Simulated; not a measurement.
## Molecular dynamics of Sr$_{2}$Li$_{3}$Nb$_{4}$O$_{14}$, charge -1

The input (input.yaml):

```yaml
crystal:
  lattice:
    - [4.093276, 0.0, 0.0]
    - [0.0, 4.093276, 0.0]
    - [0.0, 0.0, 18.787219]
  atoms:
    - { symbol: Li, position: [-0.35686726, -0.05022442, 0.2604896] }
    - { symbol: Sr, position: [0.09475706, 0.02769328, -0.01772285] }
    - { symbol: Nb, position: [0.13234557, -0.03336116, 0.3770126] }
    - { symbol: Nb, position: [0.04229649, -0.04616754, 0.59950287] }
    - { symbol: O, position: [0.10649401, 0.51271596, 0.07413607] }
    - { symbol: O, position: [0.60875081, 0.00349586, 0.08148746] }
    - { symbol: O, position: [0.08984848, 0.04575225, 0.70185661] }
    - { symbol: O, position: [0.13000121, 0.49699686, 0.39666222] }
    - { symbol: O, position: [0.07666806, -0.05147338, 0.28606722] }
    - { symbol: O, position: [0.09142271, 0.0357528, 0.49099314] }
    - { symbol: O, position: [0.60245185, -0.01780293, 0.38621226] }
    - { symbol: Li, position: [0.54406594, -0.00728306, 0.74247982] }
    - { symbol: Li, position: [0.0585141, 0.51420305, 0.7394381] }
    - { symbol: Sr, position: [0.62604157, 0.46735045, 0.48640075] }
    - { symbol: Nb, position: [0.52795509, 0.55024452, 0.86939854] }
    - { symbol: Nb, position: [0.58757599, 0.45828506, 0.09865455] }
    - { symbol: O, position: [0.5637188, -0.0250011, 0.5906407] }
    - { symbol: O, position: [0.06992016, 0.50041581, 0.58841749] }
    - { symbol: O, position: [0.60959338, 0.48948679, 0.1962779] }
    - { symbol: O, position: [0.58464201, 0.00548709, 0.8812519] }
    - { symbol: O, position: [0.57221587, 0.52114775, 0.76825942] }
    - { symbol: O, position: [0.59951596, 0.50044715, -0.02284367] }
    - { symbol: O, position: [0.0836092, 0.49728134, 0.86968257] }
total_charge: -1
basis:
  ecutwfc: 420.0
kpoints:
  mp_grid: { grid: [3, 3, 1] }
hamiltonian:
  xc: pbesol
scf:
  occupations: { method: fermi_dirac, width: 0.05 }
  lower_state_search: "off"
md:
  timestep: 1.5
  n_steps: 210
  ensemble: nvt_langevin
  temperature: 650.0
  initial_velocities: maxwell_boltzmann
  seed: 296344
  friction: 0.005
```

Run as:

```bash
$ dft run input.yaml --threads 2 --pin off --max-ram 5120MiB --backend cpu --events-out ev --progress --plain --runs-dir out
```

It goes on from the last frame of an earlier run, with new velocities.

Output, in part (step lines):

```
md step     0: t =     0.00 fs  T =   621.7 K  F+E_penalty+E_count = -33444.48612922 eV  E_kin = 1.848418 eV  (13 SCF iters)
md step     1: t =     1.50 fs  T =   615.1 K  F+E_penalty+E_count = -33444.46304657 eV  E_kin = 1.828678 eV  (10 SCF iters)
md step     2: t =     3.00 fs  T =   609.1 K  F+E_penalty+E_count = -33444.43444308 eV  E_kin = 1.810786 eV  (10 SCF iters)
md step     3: t =     4.50 fs  T =   615.7 K  F+E_penalty+E_count = -33444.40885554 eV  E_kin = 1.830567 eV  (10 SCF iters)
md step     4: t =     6.00 fs  T =   609.6 K  F+E_penalty+E_count = -33444.38895803 eV  E_kin = 1.812311 eV  (9 SCF iters)
md step     5: t =     7.50 fs  T =   606.1 K  F+E_penalty+E_count = -33444.37267344 eV  E_kin = 1.801998 eV  (7 SCF iters)
md step     6: t =     9.00 fs  T =   616.1 K  F+E_penalty+E_count = -33444.35356710 eV  E_kin = 1.831701 eV  (7 SCF iters)
md step     7: t =    10.50 fs  T =   618.7 K  F+E_penalty+E_count = -33444.33134288 eV  E_kin = 1.839510 eV  (7 SCF iters)
[... lines left out ...]
md step   210: t =   315.00 fs  T =   606.2 K  F+E_penalty+E_count = -33443.55606954 eV  E_kin = 1.802345 eV  (10 SCF iters)
```

The steps, from the saved trajectory:

```json
{"time (fs)": "0", "T (K)": "622", "potential energy less start (eV)": "0.000"}
{"time (fs)": "10.5", "T (K)": "619", "potential energy less start (eV)": "0.155"}
{"time (fs)": "21", "T (K)": "580", "potential energy less start (eV)": "0.217"}
{"time (fs)": "31.5", "T (K)": "538", "potential energy less start (eV)": "0.290"}
{"time (fs)": "42", "T (K)": "438", "potential energy less start (eV)": "0.646"}
{"time (fs)": "52.5", "T (K)": "585", "potential energy less start (eV)": "0.273"}
{"time (fs)": "63", "T (K)": "529", "potential energy less start (eV)": "0.496"}
{"time (fs)": "73.5", "T (K)": "577", "potential energy less start (eV)": "0.630"}
{"time (fs)": "84", "T (K)": "502", "potential energy less start (eV)": "0.887"}
{"time (fs)": "94.5", "T (K)": "632", "potential energy less start (eV)": "0.704"}
{"time (fs)": "105", "T (K)": "494", "potential energy less start (eV)": "0.862"}
{"time (fs)": "115.5", "T (K)": "602", "potential energy less start (eV)": "0.513"}
{"time (fs)": "126", "T (K)": "669", "potential energy less start (eV)": "0.269"}
{"time (fs)": "136.5", "T (K)": "649", "potential energy less start (eV)": "0.526"}
{"time (fs)": "147", "T (K)": "682", "potential energy less start (eV)": "0.383"}
{"time (fs)": "157.5", "T (K)": "475", "potential energy less start (eV)": "0.823"}
{"time (fs)": "168", "T (K)": "723", "potential energy less start (eV)": "0.338"}
{"time (fs)": "178.5", "T (K)": "619", "potential energy less start (eV)": "0.668"}
{"time (fs)": "189", "T (K)": "689", "potential energy less start (eV)": "0.586"}
{"time (fs)": "199.5", "T (K)": "618", "potential energy less start (eV)": "0.910"}
{"time (fs)": "210", "T (K)": "626", "potential energy less start (eV)": "0.697"}
{"time (fs)": "220.5", "T (K)": "583", "potential energy less start (eV)": "0.732"}
{"time (fs)": "231", "T (K)": "633", "potential energy less start (eV)": "0.515"}
{"time (fs)": "241.5", "T (K)": "605", "potential energy less start (eV)": "0.541"}
{"time (fs)": "252", "T (K)": "735", "potential energy less start (eV)": "0.175"}
{"time (fs)": "262.5", "T (K)": "563", "potential energy less start (eV)": "0.651"}
{"time (fs)": "273", "T (K)": "542", "potential energy less start (eV)": "0.813"}
{"time (fs)": "283.5", "T (K)": "695", "potential energy less start (eV)": "0.400"}
{"time (fs)": "294", "T (K)": "585", "potential energy less start (eV)": "0.882"}
{"time (fs)": "304.5", "T (K)": "623", "potential energy less start (eV)": "0.769"}
{"time (fs)": "315", "T (K)": "606", "potential energy less start (eV)": "0.930"}
```

All steps were run. A run of 0.32 ps of so small a system gives no equilibrium averages. Limits of this set-up: no spin, though dangling bonds at a vacancy may carry it, a small cell, in which the defect meets its images, charged cell in a uniform background, uncorrected.

Mean squared displacements from the first frame to the last, about the centre of mass: Li 0.24 Å², Sr 0.04 Å², Nb 0.05 Å², O 0.11 Å².

Last frame:

```xyz
23
Lattice="4.0933 0.0000 0.0000 0.0000 4.0933 0.0000 0.0000 0.0000 18.7872" Properties=species:S:1:pos:R:3
Li -1.347 0.444 4.499
Sr 0.187 0.111 -0.504
Nb 0.358 -0.206 7.032
Nb 0.402 -0.372 11.213
O 0.185 2.142 1.298
O 2.191 -0.016 1.151
O 0.365 -0.024 13.020
O 0.408 1.946 7.464
O 0.618 -0.213 5.332
O 0.845 -0.301 9.125
O 2.466 -0.011 7.080
Li 2.269 -0.017 13.487
Li 0.273 1.889 13.736
Sr 2.427 1.794 8.838
Nb 2.318 2.088 16.110
Nb 2.403 2.008 1.603
O 2.729 -0.578 11.020
O 0.677 1.792 10.918
O 2.539 1.829 3.432
O 2.183 -0.144 16.283
O 2.389 1.917 14.114
O 2.415 1.708 -0.664
O 0.232 1.793 16.228
```

Run time: 25 min on 2 threads of Intel(R) Xeon(R) Platinum 8375C CPU @ 2.90GHz (Ice Lake) (shared host), peak memory 0.96 GiB.
